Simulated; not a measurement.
# CHGeSi (doublet): PBE, r2SCAN, PBE0, B3LYP, wB97X-V over vertical spin and charge gaps and displaced geometries, cc-pVDZ, part 2 of 3

Gaussian basis; cc-pVDZ, all electrons in the functionals. The steps go on from the part before.

**14. PBE0, charge 0, doublet**

in.yaml reads:

```yaml
crystal:
  periodic: [false, false, false]
  atoms:
    - {symbol: C, position_ang: [0.000000, -1.107900, 0.611089]}
    - {symbol: Si, position_ang: [0.000000, 0.245705, 1.689545]}
    - {symbol: Ge, position_ang: [0.000000, 0.086328, -0.798527]}
    - {symbol: H, position_ang: [0.000000, 0.133981, 3.188382]}
basis:
  gaussian: {orbitals: cc-pVDZ}
magnetization: {spin_polarized: true, initial_magnetization: 1}
hamiltonian: {xc: {name: PBE0}}
output: {forces: true, orbitals: {seedname: orbitals}}
```

Run with:

```sh
dft run in.yaml --threads 1 --pin off --events-out ev --progress --plain --max-ram 2393MiB
```

What it wrote:

```text
Functional definition: PBE0
  name "PBE0"
  cite "Adamo & Barone, J. Chem. Phys. 110, 6158 (1999) doi:10.1063/1.478522"
  cite "Perdew, Burke & Ernzerhof, Phys. Rev. Lett. 77, 3865 (1996) doi:10.1103/PhysRevLett.77.3865"
  parent pbe
  parameter a = 0.25
  parameter kappa = 0.804
  parameter beta = 0.06672455060314922
  exchange = (1 - a)*pbe_x(kappa = kappa, mu = beta*pi^2/3) + a*exact_x
  correlation = pbe_c(beta = beta)
689 factors; integrals over basis functions are off by at most 1.1e-3 eV
mean field evaluation 1: about -65421.9192 eV, gradient 4.3e1 eV
mean field evaluation 2: about -65373.7577 eV, gradient 7.6e1 eV
mean field evaluation 4: about -65432.1396 eV, gradient 3.9e0 eV
mean field evaluation 8: about -65432.3121 eV, gradient 7.8e-1 eV
mean field evaluation 16: about -65432.3257 eV, gradient 6.9e-3 eV
mean field -65432.32569899 eV, -2404.5936178145 hartree, gradient 7.9e-5 eV, S^2 0.782251; 0 other end points of the search recorded, 0 dependent functions left out
the calculation of the forces begins
reference -65432.32572058 eV, -2404.5936186082 hartree; 27, 26 occupied and 37, 38 virtual orbitals, 689 factors
Total energy: -65432.32572058 eV, -2404.5936186082 hartree
Atom 0 at     0.000000    -1.107900     0.611089 Å, force     0.000000    -0.574330    -0.222273 eV/Å
Atom 1 at     0.000000     0.245705     1.689545 Å, force    -0.000000     0.493596     0.194922 eV/Å
Atom 2 at     0.000000     0.086328    -0.798527 Å, force     0.000000     0.108802    -0.184449 eV/Å
Atom 3 at     0.000000     0.133981     3.188382 Å, force    -0.000000    -0.028068     0.211800 eV/Å
Dipole moment:    -0.000000     0.245298     0.007417 e Å
```

It took 5.5 s on 1 thread of Arm Neoverse V1, shared host.

From the report: ⟨S²⟩ of the determinant 0.782 (pure doublet: 0.75).

**15. PBE0, charge 0, quartet**

Changes to in.yaml since step 14:

```diff
@@ -9,3 +9,3 @@
   gaussian: {orbitals: cc-pVDZ}
-magnetization: {spin_polarized: true, initial_magnetization: 1}
+magnetization: {spin_polarized: true, initial_magnetization: 3}
 hamiltonian: {xc: {name: PBE0}}
```

Same command.

What it wrote:

```text
Functional definition: PBE0
  name "PBE0"
  cite "Adamo & Barone, J. Chem. Phys. 110, 6158 (1999) doi:10.1063/1.478522"
  cite "Perdew, Burke & Ernzerhof, Phys. Rev. Lett. 77, 3865 (1996) doi:10.1103/PhysRevLett.77.3865"
  parent pbe
  parameter a = 0.25
  parameter kappa = 0.804
  parameter beta = 0.06672455060314922
  exchange = (1 - a)*pbe_x(kappa = kappa, mu = beta*pi^2/3) + a*exact_x
  correlation = pbe_c(beta = beta)
689 factors; integrals over basis functions are off by at most 1.1e-3 eV
mean field evaluation 1: about -65419.1677 eV, gradient 4.0e1 eV
mean field evaluation 2: about -65353.7578 eV, gradient 8.7e1 eV
mean field evaluation 4: about -65429.1344 eV, gradient 7.5e0 eV
mean field evaluation 8: about -65429.7181 eV, gradient 8.2e-1 eV
mean field evaluation 16: about -65429.7764 eV, gradient 1.2e-2 eV
mean field evaluation 32: about -65429.7764 eV, gradient 8.8e-6 eV
mean field evaluation 64: about -65429.1853 eV, gradient 3.3e0 eV
mean field -65429.77643451 eV, -2404.4999340728 hartree, gradient 8.6e-6 eV, S^2 3.790449; 7 other end points of the search recorded, 0 dependent functions left out
the calculation of the forces begins
reference -65429.77645851 eV, -2404.4999349548 hartree; 28, 25 occupied and 36, 39 virtual orbitals, 689 factors
Total energy: -65429.77645851 eV, -2404.4999349548 hartree
Atom 0 at     0.000000    -1.107900     0.611089 Å, force    -0.000000    -1.761705    -0.952269 eV/Å
Atom 1 at     0.000000     0.245705     1.689545 Å, force    -0.000000     1.728931     1.790882 eV/Å
Atom 2 at     0.000000     0.086328    -0.798527 Å, force     0.000000     0.132077    -0.834720 eV/Å
Atom 3 at     0.000000     0.133981     3.188382 Å, force    -0.000000    -0.099303    -0.003892 eV/Å
Dipole moment:    -0.000000     0.271280    -0.103557 e Å
```

It took 14 s on 1 thread of Arm Neoverse V1, shared host.

From the report: ⟨S²⟩ of the determinant 3.790 (pure quartet: 3.75).

From charge 0, doublet: +246.0 kJ/mol.

**16. PBE0, charge 1, singlet**

Changes to in.yaml since step 15:

```diff
@@ -9,3 +9,4 @@
   gaussian: {orbitals: cc-pVDZ}
-magnetization: {spin_polarized: true, initial_magnetization: 3}
+total_charge: 1
+magnetization: {spin_polarized: true, initial_magnetization: 0}
 hamiltonian: {xc: {name: PBE0}}
```

Launched as before.

What it wrote:

```text
Functional definition: PBE0
  name "PBE0"
  cite "Adamo & Barone, J. Chem. Phys. 110, 6158 (1999) doi:10.1063/1.478522"
  cite "Perdew, Burke & Ernzerhof, Phys. Rev. Lett. 77, 3865 (1996) doi:10.1103/PhysRevLett.77.3865"
  parent pbe
  parameter a = 0.25
  parameter kappa = 0.804
  parameter beta = 0.06672455060314922
  exchange = (1 - a)*pbe_x(kappa = kappa, mu = beta*pi^2/3) + a*exact_x
  correlation = pbe_c(beta = beta)
689 factors; integrals over basis functions are off by at most 1.1e-3 eV
mean field evaluation 1: about -65401.8660 eV, gradient 6.3e1 eV
mean field evaluation 2: about -65323.6261 eV, gradient 8.7e1 eV
mean field evaluation 4: about -65422.7469 eV, gradient 1.4e1 eV
mean field evaluation 8: about -65424.3184 eV, gradient 3.8e-1 eV
mean field evaluation 16: about -65424.3197 eV, gradient 7.1e-5 eV
mean field evaluation 32: about -65424.3252 eV, gradient 1.9e-5 eV
mean field -65424.32516888 eV, -2404.2996037561 hartree, gradient 4.8e-7 eV, S^2 0.124179; 6 other end points of the search recorded, 0 dependent functions left out
the calculation of the forces begins
reference -65424.32519088 eV, -2404.2996045643 hartree; 26, 26 occupied and 38, 38 virtual orbitals, 689 factors
Total energy: -65424.32519088 eV, -2404.2996045643 hartree
Atom 0 at     0.000000    -1.107900     0.611089 Å, force     0.000000     1.414995     0.626074 eV/Å
Atom 1 at     0.000000     0.245705     1.689545 Å, force    -0.000000    -2.114956     1.520134 eV/Å
Atom 2 at     0.000000     0.086328    -0.798527 Å, force     0.000000     0.007762    -2.095230 eV/Å
Atom 3 at     0.000000     0.133981     3.188382 Å, force    -0.000000     0.692199    -0.050977 eV/Å
Dipole moment:    -0.000000     0.329523     0.687765 e Å
```

Wall time 13 s (1 thread of Arm Neoverse V1, shared host).

From the report: ⟨S²⟩ of the determinant 0.124 (pure singlet: 0.00).

From charge 0, doublet: +771.9 kJ/mol.

**17. PBE0, charge 1, triplet**

Changes to in.yaml since step 16:

```diff
@@ -10,4 +10,4 @@
 total_charge: 1
-magnetization: {spin_polarized: true, initial_magnetization: 0}
+magnetization: {spin_polarized: true, initial_magnetization: 2}
 hamiltonian: {xc: {name: PBE0}}
-output: {forces: true, orbitals: {seedname: orbitals}}
+output: {orbitals: {seedname: orbitals}}
```

Same command.

What it wrote (excerpt; [...] marks lines left out):

```text
Functional definition: PBE0
  name "PBE0"
  cite "Adamo & Barone, J. Chem. Phys. 110, 6158 (1999) doi:10.1063/1.478522"
  cite "Perdew, Burke & Ernzerhof, Phys. Rev. Lett. 77, 3865 (1996) doi:10.1103/PhysRevLett.77.3865"
  parent pbe
[...]
689 factors; integrals over basis functions are off by at most 1.1e-3 eV
[...]
mean field -65423.52827941 eV, -2404.2703186081 hartree, gradient 1.6e-5 eV, S^2 2.029576; 1 other end points of the search recorded, 0 dependent functions left out
reference -65423.52830207 eV, -2404.2703194409 hartree; 27, 25 occupied and 37, 39 virtual orbitals, 689 factors
Total energy: -65423.52830207 eV, -2404.2703194409 hartree
```

It took 5 s on 1 thread of Arm Neoverse V1, shared host.

From the report: ⟨S²⟩ of the determinant 2.030 (pure triplet: 2.00).

From charge 0, doublet: +848.8 kJ/mol.

**18. PBE0, displaced geometry v1**

in.yaml reads:

```yaml
crystal:
  periodic: [false, false, false]
  atoms:
    - {symbol: C, position_ang: [-0.029400, -1.131308, 0.648392]}
    - {symbol: Si, position_ang: [-0.030233, 0.206155, 1.715695]}
    - {symbol: Ge, position_ang: [0.017731, 0.106088, -0.814991]}
    - {symbol: H, position_ang: [-0.085046, 0.090926, 3.201721]}
basis:
  gaussian: {orbitals: cc-pVDZ}
magnetization: {spin_polarized: true, initial_magnetization: 1}
hamiltonian: {xc: {name: PBE0}}
output: {forces: true, orbitals: {seedname: orbitals}}
```

The command is unchanged.

What it wrote:

```text
Functional definition: PBE0
  name "PBE0"
  cite "Adamo & Barone, J. Chem. Phys. 110, 6158 (1999) doi:10.1063/1.478522"
  cite "Perdew, Burke & Ernzerhof, Phys. Rev. Lett. 77, 3865 (1996) doi:10.1103/PhysRevLett.77.3865"
  parent pbe
  parameter a = 0.25
  parameter kappa = 0.804
  parameter beta = 0.06672455060314922
  exchange = (1 - a)*pbe_x(kappa = kappa, mu = beta*pi^2/3) + a*exact_x
  correlation = pbe_c(beta = beta)
689 factors; integrals over basis functions are off by at most 1.1e-3 eV
mean field evaluation 1: about -65421.6759 eV, gradient 4.3e1 eV
mean field evaluation 2: about -65369.4587 eV, gradient 7.8e1 eV
mean field evaluation 4: about -65431.9696 eV, gradient 5.3e0 eV
mean field evaluation 8: about -65432.2492 eV, gradient 7.2e-1 eV
mean field evaluation 16: about -65432.2632 eV, gradient 4.7e-3 eV
mean field -65432.26322676 eV, -2404.5913220026 hartree, gradient 7.3e-5 eV, S^2 0.782623; 0 other end points of the search recorded, 0 dependent functions left out
the calculation of the forces begins
reference -65432.26324852 eV, -2404.5913228020 hartree; 27, 26 occupied and 37, 38 virtual orbitals, 689 factors
Total energy: -65432.26324852 eV, -2404.5913228020 hartree
Atom 0 at    -0.029400    -1.131308     0.648392 Å, force     0.026989    -0.391205    -1.698074 eV/Å
Atom 1 at    -0.030233     0.206155     1.715695 Å, force     0.010127     1.065405     0.129312 eV/Å
Atom 2 at     0.017731     0.106088    -0.814991 Å, force    -0.028661    -0.670247     1.153621 eV/Å
Atom 3 at    -0.085046     0.090926     3.201721 Å, force    -0.008454    -0.003953     0.415141 eV/Å
Dipole moment:     0.004682     0.259087    -0.048075 e Å
```

Run time: 4.7 s. Hardware: 1 thread of Arm Neoverse V1, shared host.

From the report: ⟨S²⟩ of the determinant 0.783 (pure doublet: 0.75).

From charge 0, doublet: +6.0 kJ/mol.

**19. PBE0, displaced geometry v2**

in.yaml reads:

```yaml
crystal:
  periodic: [false, false, false]
  atoms:
    - {symbol: C, position_ang: [0.097117, -1.093906, 0.605854]}
    - {symbol: Si, position_ang: [-0.067757, 0.268073, 1.695904]}
    - {symbol: Ge, position_ang: [0.008863, 0.076272, -0.800348]}
    - {symbol: H, position_ang: [0.091972, 0.068656, 3.204775]}
basis:
  gaussian: {orbitals: cc-pVDZ}
magnetization: {spin_polarized: true, initial_magnetization: 1}
hamiltonian: {xc: {name: PBE0}}
output: {forces: true, orbitals: {seedname: orbitals}}
```

Launched as before.

What it wrote:

```text
Functional definition: PBE0
  name "PBE0"
  cite "Adamo & Barone, J. Chem. Phys. 110, 6158 (1999) doi:10.1063/1.478522"
  cite "Perdew, Burke & Ernzerhof, Phys. Rev. Lett. 77, 3865 (1996) doi:10.1103/PhysRevLett.77.3865"
  parent pbe
  parameter a = 0.25
  parameter kappa = 0.804
  parameter beta = 0.06672455060314922
  exchange = (1 - a)*pbe_x(kappa = kappa, mu = beta*pi^2/3) + a*exact_x
  correlation = pbe_c(beta = beta)
689 factors; integrals over basis functions are off by at most 1.1e-3 eV
mean field evaluation 1: about -65421.9613 eV, gradient 4.3e1 eV
mean field evaluation 2: about -65368.6464 eV, gradient 7.8e1 eV
mean field evaluation 4: about -65432.1402 eV, gradient 3.9e0 eV
mean field evaluation 8: about -65432.3096 eV, gradient 7.3e-1 eV
mean field evaluation 16: about -65432.3229 eV, gradient 4.9e-3 eV
mean field -65432.32288012 eV, -2404.5935142229 hartree, gradient 1.7e-5 eV, S^2 0.784327; 0 other end points of the search recorded, 0 dependent functions left out
the calculation of the forces begins
reference -65432.32290167 eV, -2404.5935150150 hartree; 27, 26 occupied and 37, 38 virtual orbitals, 689 factors
Total energy: -65432.32290167 eV, -2404.5935150150 hartree
Atom 0 at     0.097117    -1.093906     0.605854 Å, force     0.016948    -0.209950     0.272240 eV/Å
Atom 1 at    -0.067757     0.268073     1.695904 Å, force     0.084235    -0.110488     0.404046 eV/Å
Atom 2 at     0.008863     0.076272    -0.800348 Å, force    -0.037432     0.237725    -0.504318 eV/Å
Atom 3 at     0.091972     0.068656     3.204775 Å, force    -0.063750     0.082713    -0.171968 eV/Å
Dipole moment:    -0.024336     0.237124    -0.008367 e Å
```

It took 4.9 s on 1 thread of Arm Neoverse V1, shared host.

From the report: ⟨S²⟩ of the determinant 0.784 (pure doublet: 0.75).

From charge 0, doublet: +0.3 kJ/mol.

**20. B3LYP, charge 0, doublet**

in.yaml reads:

```yaml
crystal:
  periodic: [false, false, false]
  atoms:
    - {symbol: C, position_ang: [0.000000, -1.107900, 0.611089]}
    - {symbol: Si, position_ang: [0.000000, 0.245705, 1.689545]}
    - {symbol: Ge, position_ang: [0.000000, 0.086328, -0.798527]}
    - {symbol: H, position_ang: [0.000000, 0.133981, 3.188382]}
basis:
  gaussian: {orbitals: cc-pVDZ}
magnetization: {spin_polarized: true, initial_magnetization: 1}
hamiltonian: {xc: {name: B3LYP}}
```

Same command.

What it wrote (excerpt; [...] marks lines left out):

```text
Functional definition: B3LYP
  name "B3LYP"
  cite "Stephens, Devlin, Chabalowski & Frisch, J. Phys. Chem. 98, 11623 (1994) doi:10.1021/j100096a001"
  cite "Becke, Phys. Rev. A 38, 3098 (1988) doi:10.1103/PhysRevA.38.3098"
  cite "Lee, Yang & Parr, Phys. Rev. B 37, 785 (1988) doi:10.1103/PhysRevB.37.785"
  cite "Vosko, Wilk & Nusair, Can. J. Phys. 58, 1200 (1980) doi:10.1139/p80-159"
[...]
689 factors; integrals over basis functions are off by at most 1.1e-3 eV
[...]
mean field -65445.79533966 eV, -2405.0886179792 hartree, gradient 4.5e-5 eV, S^2 0.773532; 0 other end points of the search recorded, 0 dependent functions left out
reference -65445.79554435 eV, -2405.0886255014 hartree; 27, 26 occupied and 37, 38 virtual orbitals, 689 factors
Total energy: -65445.79554435 eV, -2405.0886255014 hartree
```

Wall time 4.2 s (1 thread of Arm Neoverse V1, shared host).

From the report: ⟨S²⟩ of the determinant 0.774 (pure doublet: 0.75).

**21. B3LYP, charge 0, quartet**

Changes to in.yaml since step 20:

```diff
@@ -9,3 +9,3 @@
   gaussian: {orbitals: cc-pVDZ}
-magnetization: {spin_polarized: true, initial_magnetization: 1}
+magnetization: {spin_polarized: true, initial_magnetization: 3}
 hamiltonian: {xc: {name: B3LYP}}
```

Same command.

What it wrote (excerpt; [...] marks lines left out):

```text
Functional definition: B3LYP
  name "B3LYP"
  cite "Stephens, Devlin, Chabalowski & Frisch, J. Phys. Chem. 98, 11623 (1994) doi:10.1021/j100096a001"
  cite "Becke, Phys. Rev. A 38, 3098 (1988) doi:10.1103/PhysRevA.38.3098"
  cite "Lee, Yang & Parr, Phys. Rev. B 37, 785 (1988) doi:10.1103/PhysRevB.37.785"
  cite "Vosko, Wilk & Nusair, Can. J. Phys. 58, 1200 (1980) doi:10.1139/p80-159"
[...]
689 factors; integrals over basis functions are off by at most 1.1e-3 eV
[...]
mean field -65443.13817410 eV, -2404.9909689460 hartree, gradient 3.7e-6 eV, S^2 3.774706; 7 other end points of the search recorded, 0 dependent functions left out
reference -65443.13838446 eV, -2404.9909766767 hartree; 28, 25 occupied and 36, 39 virtual orbitals, 689 factors
Total energy: -65443.13838446 eV, -2404.9909766767 hartree
```

Run time: 12 s. Hardware: 1 thread of Arm Neoverse V1, shared host.

From the report: ⟨S²⟩ of the determinant 3.775 (pure quartet: 3.75).

From charge 0, doublet: +256.4 kJ/mol.

**22. B3LYP, charge 1, singlet**

Changes to in.yaml since step 21:

```diff
@@ -9,3 +9,4 @@
   gaussian: {orbitals: cc-pVDZ}
-magnetization: {spin_polarized: true, initial_magnetization: 3}
+total_charge: 1
+magnetization: {spin_polarized: true, initial_magnetization: 0}
 hamiltonian: {xc: {name: B3LYP}}
```

The command is unchanged.

What it wrote (excerpt; [...] marks lines left out):

```text
Functional definition: B3LYP
  name "B3LYP"
  cite "Stephens, Devlin, Chabalowski & Frisch, J. Phys. Chem. 98, 11623 (1994) doi:10.1021/j100096a001"
  cite "Becke, Phys. Rev. A 38, 3098 (1988) doi:10.1103/PhysRevA.38.3098"
  cite "Lee, Yang & Parr, Phys. Rev. B 37, 785 (1988) doi:10.1103/PhysRevB.37.785"
  cite "Vosko, Wilk & Nusair, Can. J. Phys. 58, 1200 (1980) doi:10.1139/p80-159"
[...]
689 factors; integrals over basis functions are off by at most 1.1e-3 eV
[...]
mean field -65437.88079074 eV, -2404.7977636711 hartree, gradient 1.1e-6 eV, S^2 0.000000; 3 other end points of the search recorded, 0 dependent functions left out
reference -65437.88099135 eV, -2404.7977710433 hartree; 26, 26 occupied and 38, 38 virtual orbitals, 689 factors
Total energy: -65437.88099135 eV, -2404.7977710433 hartree
```

Wall time 7 s (1 thread of Arm Neoverse V1, shared host).

From the report: ⟨S²⟩ of the determinant 0.000 (pure singlet: 0.00).

From charge 0, doublet: +763.6 kJ/mol.

**23. B3LYP, charge 1, triplet**

Changes to in.yaml since step 22:

```diff
@@ -10,3 +10,3 @@
 total_charge: 1
-magnetization: {spin_polarized: true, initial_magnetization: 0}
+magnetization: {spin_polarized: true, initial_magnetization: 2}
 hamiltonian: {xc: {name: B3LYP}}
```

Launched as before.

What it wrote (excerpt; [...] marks lines left out):

```text
Functional definition: B3LYP
  name "B3LYP"
  cite "Stephens, Devlin, Chabalowski & Frisch, J. Phys. Chem. 98, 11623 (1994) doi:10.1021/j100096a001"
  cite "Becke, Phys. Rev. A 38, 3098 (1988) doi:10.1103/PhysRevA.38.3098"
  cite "Lee, Yang & Parr, Phys. Rev. B 37, 785 (1988) doi:10.1103/PhysRevB.37.785"
  cite "Vosko, Wilk & Nusair, Can. J. Phys. 58, 1200 (1980) doi:10.1139/p80-159"
[...]
689 factors; integrals over basis functions are off by at most 1.1e-3 eV
[...]
mean field -65436.97989642 eV, -2404.7646564154 hartree, gradient 2.7e-5 eV, S^2 2.022770; 1 other end points of the search recorded, 0 dependent functions left out
reference -65436.98009995 eV, -2404.7646638949 hartree; 27, 25 occupied and 37, 39 virtual orbitals, 689 factors
Total energy: -65436.98009995 eV, -2404.7646638949 hartree
```

It took 4.9 s on 1 thread of Arm Neoverse V1, shared host.

From the report: ⟨S²⟩ of the determinant 2.023 (pure triplet: 2.00).

From charge 0, doublet: +850.6 kJ/mol.

**24. B3LYP, displaced geometry v1**

in.yaml reads:

```yaml
crystal:
  periodic: [false, false, false]
  atoms:
    - {symbol: C, position_ang: [-0.029400, -1.131308, 0.648392]}
    - {symbol: Si, position_ang: [-0.030233, 0.206155, 1.715695]}
    - {symbol: Ge, position_ang: [0.017731, 0.106088, -0.814991]}
    - {symbol: H, position_ang: [-0.085046, 0.090926, 3.201721]}
basis:
  gaussian: {orbitals: cc-pVDZ}
magnetization: {spin_polarized: true, initial_magnetization: 1}
hamiltonian: {xc: {name: B3LYP}}
```

The command is unchanged.

What it wrote (excerpt; [...] marks lines left out):

```text
Functional definition: B3LYP
  name "B3LYP"
  cite "Stephens, Devlin, Chabalowski & Frisch, J. Phys. Chem. 98, 11623 (1994) doi:10.1021/j100096a001"
  cite "Becke, Phys. Rev. A 38, 3098 (1988) doi:10.1103/PhysRevA.38.3098"
  cite "Lee, Yang & Parr, Phys. Rev. B 37, 785 (1988) doi:10.1103/PhysRevB.37.785"
  cite "Vosko, Wilk & Nusair, Can. J. Phys. 58, 1200 (1980) doi:10.1139/p80-159"
[...]
689 factors; integrals over basis functions are off by at most 1.1e-3 eV
[...]
mean field -65445.75524400 eV, -2405.0871444907 hartree, gradient 6.4e-5 eV, S^2 0.773706; 0 other end points of the search recorded, 0 dependent functions left out
reference -65445.75544982 eV, -2405.0871520545 hartree; 27, 26 occupied and 37, 38 virtual orbitals, 689 factors
Total energy: -65445.75544982 eV, -2405.0871520545 hartree
```

Run time: 3.9 s. Hardware: 1 thread of Arm Neoverse V1, shared host.

From the report: ⟨S²⟩ of the determinant 0.774 (pure doublet: 0.75).

From charge 0, doublet: +3.9 kJ/mol.

**25. B3LYP, displaced geometry v2**

in.yaml reads:

```yaml
crystal:
  periodic: [false, false, false]
  atoms:
    - {symbol: C, position_ang: [0.097117, -1.093906, 0.605854]}
    - {symbol: Si, position_ang: [-0.067757, 0.268073, 1.695904]}
    - {symbol: Ge, position_ang: [0.008863, 0.076272, -0.800348]}
    - {symbol: H, position_ang: [0.091972, 0.068656, 3.204775]}
basis:
  gaussian: {orbitals: cc-pVDZ}
magnetization: {spin_polarized: true, initial_magnetization: 1}
hamiltonian: {xc: {name: B3LYP}}
```

Same command.

What it wrote (excerpt; [...] marks lines left out):

```text
Functional definition: B3LYP
  name "B3LYP"
  cite "Stephens, Devlin, Chabalowski & Frisch, J. Phys. Chem. 98, 11623 (1994) doi:10.1021/j100096a001"
  cite "Becke, Phys. Rev. A 38, 3098 (1988) doi:10.1103/PhysRevA.38.3098"
  cite "Lee, Yang & Parr, Phys. Rev. B 37, 785 (1988) doi:10.1103/PhysRevB.37.785"
  cite "Vosko, Wilk & Nusair, Can. J. Phys. 58, 1200 (1980) doi:10.1139/p80-159"
[...]
689 factors; integrals over basis functions are off by at most 1.1e-3 eV
[...]
mean field -65445.79729043 eV, -2405.0886896686 hartree, gradient 4.5e-5 eV, S^2 0.774988; 0 other end points of the search recorded, 0 dependent functions left out
reference -65445.79749464 eV, -2405.0886971732 hartree; 27, 26 occupied and 37, 38 virtual orbitals, 689 factors
Total energy: -65445.79749464 eV, -2405.0886971732 hartree
```

Wall time 4.2 s (1 thread of Arm Neoverse V1, shared host).

From the report: ⟨S²⟩ of the determinant 0.775 (pure doublet: 0.75).

From charge 0, doublet: -0.2 kJ/mol.

(Part 2 of 3 ends here.)
